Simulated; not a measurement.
# TbAuO3: what a guessed cell relaxes into, part 2 of 2

Where does this trial cell of TbAuO3 go when cell and atoms are let free?

DFT PBE, scalar-relativistic, plane waves, PAW; 4f electrons in the core of a trivalent norm-conserving potential. Earlier steps stand in the parts before.

**5. Spin check on a coarse mesh**

The input, input.yaml:

```yaml
crystal:
  lattice:
    - [4.1149878713, 0.0, 0.0]
    - [0.0, 4.1149878713, 0.0]
    - [0.0, 0.0, 4.1149878713]
  atoms:
    - { symbol: Tb, position: [0.0, 0.0, 0.0] }
    - { symbol: Au, position: [0.5, 0.5, 0.5], spin: 1.0 }
    - { symbol: O, position: [0.5, 0.5, 0.0] }
    - { symbol: O, position: [0.5, 0.0, 0.5] }
    - { symbol: O, position: [0.0, 0.5, 0.5] }
basis:
  ecutwfc: 690
kpoints:
  mp_grid: { grid: [4, 4, 4] }
hamiltonian:
  xc: pbe
  pseudopotentials:
    kind: paw
    paw: { Tb: "pseudopotentials/pbe/nc/lanthanide_3plus/Tb.nc.paw" }
scf:
  occupations: { method: gaussian, width: 0.1 }
  lower_state_search: "off"
output:
  forces: true
  stress: true
  eigenvalues: true
  populations: true
magnetization:
  spin_polarized: true
```

On the command line:

```
> dft run input.yaml --threads 1 --pin off --max-ram 2560MiB --backend cpu --events-out ev --progress --plain --runs-dir out
```

What it wrote (excerpt; [...] marks lines left out):

```text
[...]
SCF converged after 18 iterations
Magnetization: 0.4712 μB (24.2356 up, 23.7644 down)
Absolute magnetization: 0.5102 μB (∫|ρ↑−ρ↓|, with the PAW one-centre terms)
Spin contamination: 0.0060 ħ² per cell (⟨S²⟩ above its minimum at these occupations)
Per-site moments (μB) at R_I (Å): [(-0.006441946201123162, 1.2002660291723586), (0.21107602271048465, 0.8487162484556251), (0.07894054537880694, 0.8487162484556251), (0.07894054537880696, 0.8487162484556251), (0.0789405453788072, 0.8487162484556251)]
Free energy (F): -16009.902334 eV
[...]
E sigma→0 (E₀):  -16009.895081 eV
Entropy (-TS):   -0.014506 eV (-2.901 meV/atom)
Fermi energy:    13.416780 eV
[...]
--- Forces (eV/Å), atoms counted from 1 ---
  atom   1  Tb    -0.00000000     0.00000000    -0.00000000
  atom   2  Au     0.00000000    -0.00000000     0.00000000
  atom   3  O      0.00000000     0.00000000     0.00000000
  atom   4  O      0.00000000    -0.00000000    -0.00000000
  atom   5  O      0.00000000     0.00000000     0.00000000
[...]
--- Stress (GPa, compression-positive) ---
       -0.199384       0.000000       0.000000
        0.000000      -0.199384       0.000000
        0.000000       0.000000      -0.199384
  P = ⅓ Tr σ = -0.1994 GPa (-1.994 kbar)
--- Band table (eV; the first three rows and the last of 20) ---
[...]
--- Löwdin populations: 5 sites ---
  site symbol       q [e]    m [muB]
     0     Tb      9.7807    -0.0173
     1     Au     17.5675     0.2089
     2      O      6.8011     0.0916
     3      O      6.8011     0.0916
     4      O      6.8011     0.0916
  spilling = 0.005179 (of n_electrons = 48.000000)
```

It took 13 s on 1 thread of Arm Neoverse V1, shared host; peak memory 0.36 GiB.

Site by site:

```tsv
atom	moment in the atom's sphere (μB)	Löwdin electrons
Tb1	-0.01	9.78
Au2	0.21	17.57
O3	0.08	6.80
O4	0.08	6.80
O5	0.08	6.80
```

The Löwdin counts miss 0.25 of the 48 electrons, which the atomic orbitals do not span, so they are no charges.

The same cell is solved with trial moments on Au. The largest site moment that stays is 0.21 μB and the cell's total 0.47 μB. The workflow keeps spin only above 0.25 μB on a site, so the next run goes without spin, although a moment survived, so a magnetic state may lie a little lower.

**6. Final relaxation**

The end of the coarse run is made exact in the group found at a tolerance of 0.06 Å and reduced to its primitive cell.

The input, input.yaml:

```yaml
crystal:
  lattice:
    - [4.1149878713, 0.0, 0.0]
    - [0.0, 4.1149878713, 0.0]
    - [0.0, 0.0, 4.1149878713]
  atoms:
    - { symbol: Tb, position: [0.0, 0.0, 0.0] }
    - { symbol: Au, position: [0.5, 0.5, 0.5] }
    - { symbol: O, position: [0.5, 0.5, 0.0] }
    - { symbol: O, position: [0.5, 0.0, 0.5] }
    - { symbol: O, position: [0.0, 0.5, 0.5] }
basis:
  ecutwfc: 690
kpoints:
  mp_grid: { grid: [10, 10, 10] }
hamiltonian:
  xc: pbe
  pseudopotentials:
    kind: paw
    paw: { Tb: "pseudopotentials/pbe/nc/lanthanide_3plus/Tb.nc.paw" }
scf:
  occupations: { method: gaussian, width: 0.1 }
output:
  forces: true
  stress: true
  eigenvalues: true
relax:
  adjacent_minimum: "off"
  f_tol: 0.01
  max_steps: 80
  cell: { stress_tol: 0.05 }
```

On the command line:

```
> dft run input.yaml --threads 1 --pin off --max-ram 2560MiB --backend cpu --events-out ev --progress --plain --runs-dir out
```

What it wrote (excerpt; [...] marks lines left out):

```text
Warning: RAYON_NUM_THREADS=1 ignored (pool sized by the plan → 1); use --threads N
Tb: read from a norm-conserving record beside PAW files; such a site has no one-centre terms, and under a hybrid no exact exchange with its core (scaled_semilocal), whatever hamiltonian.pseudopotentials.frozen_core_exchange says
[...]
[... 5 set-up lines as earlier in the session ...]
[...]
Crystal: 5 atoms, lattice volume = 69.680 Å³
Basis set: ecut = 690 eV, 2897 PW (Γ), exchange–correlation on 72×72×72 points (8 copies of the dense FFT grid, shifted against one another)
[...]
--- Stress (GPa, compression-positive) ---
       -0.000003       0.000000       0.000000
        0.000000      -0.000003       0.000000
        0.000000       0.000000      -0.000003
  P = ⅓ Tr σ = -0.0000 GPa (-0.000 kbar)
--- Band table (eV; the first three rows and the last of 56) ---
[...]
--- Relaxed structure (3 steps of the walk, 3 accepted, 1 SCFs on fresh bases) ---
  F+E_penalty+E_count = -16010.03110361 eV   max|allowed force component| = 5.979e-30 eV/Å   (the final SCF, on the basis selected at the relaxed cell)
  cell:  # Å, volume = 69.5668 Å³
    - [4.112766612080495, -7.962015069569626e-36, -8.024708101613482e-36]
    - [-7.962015069569626e-36, 4.112766612080495, 0.0]
    - [-1.2037062152420224e-35, 0.0, 4.112766612080495]
  atoms:
    - { symbol: Tb, position: [1.5722818899392136e-36, -8.044232923753083e-37, 9.141173778451345e-38] }
    - { symbol: Au, position: [0.5, 0.5, 0.5] }
    - { symbol: O, position: [0.5, 0.5, -6.094115851709699e-38] }
    - { symbol: O, position: [0.5, 2.925175608756801e-37, 0.5] }
    - { symbol: O, position: [-5.60658658347182e-37, 0.5, 0.5] }
```

It took 56 s on 1 thread of Arm Neoverse V1, shared host; peak memory 0.42 GiB.

The steps of the relaxation:

| step | E - E(step 1) (eV/cell) | largest force component (eV/Å) | pressure (GPa) | volume (Å³) |
| --- | --- | --- | --- | --- |
| 1 | 0.0000 | 0.0000 | -0.25 | 69.68 |
| 2 | -0.0001 | 0.0000 | 0.06 | 69.54 |
| 3 | -0.0001 | 0.0000 | 0.00 | 69.57 |
| 4 | -0.0001 | 0.0000 | 0.00 | 69.57 |

Step 1 is the start. Step 4 repeats the geometry before it on a plane-wave basis chosen anew for that cell, so its energy need not be comparable with the rows above.

|  | before | after | change |
| --- | --- | --- | --- |
| a (Å) | 4.115 | 4.113 | -0.1 % |
| b (Å) | 4.115 | 4.113 | -0.1 % |
| c (Å) | 4.115 | 4.113 | -0.1 % |
| volume (Å³/atom) | 13.94 | 13.91 | -0.2 % |
| shortest distance (Å) | 2.057 | 2.056 | -0.1 % |
| space group (0.01 Å) | Pm-3m | Pm-3m | same |

Forces and stress were held to the start's 48 operations: a distortion of lower symmetry was not tested.

**7. Outcome**

What follows sums up all 2 parts. Changes of volume or cell count from the first structure of part 1.

```
                                                              quantity                                                                      value
                                symmetry at the end (tolerance 0.05 Å)                                                space group Pm-3m (No. 221)
                                                     conventional cell  a = 4.113 Å, b = 4.113 Å, c = 4.113 Å, α = 90.00°, β = 90.00°, γ = 90.00°
                                                                volume                                                              13.91 Å³/atom
energy over the elements (uncorrected; H, N, O, F and Cl as molecules)                                                              -1.07 eV/atom
                                                       gap on the mesh                                                               none (metal)
```

In words: The space group Pm-3m (No. 221) is kept, and the volume per atom grows by 9.3 % from the first guess. A negative formation energy is needed for stability but isn't enough; other structures and compounds were not set against it here. No finished test with a distortion of lower symmetry is shown, so the end may be a saddle point. Spin-orbit coupling is left out for Au, Tb. The lanthanide's 4f electrons sit in the core of its potential, so it is trivalent by construction and shows no f bands or moments. Other magnetic orders were not searched.

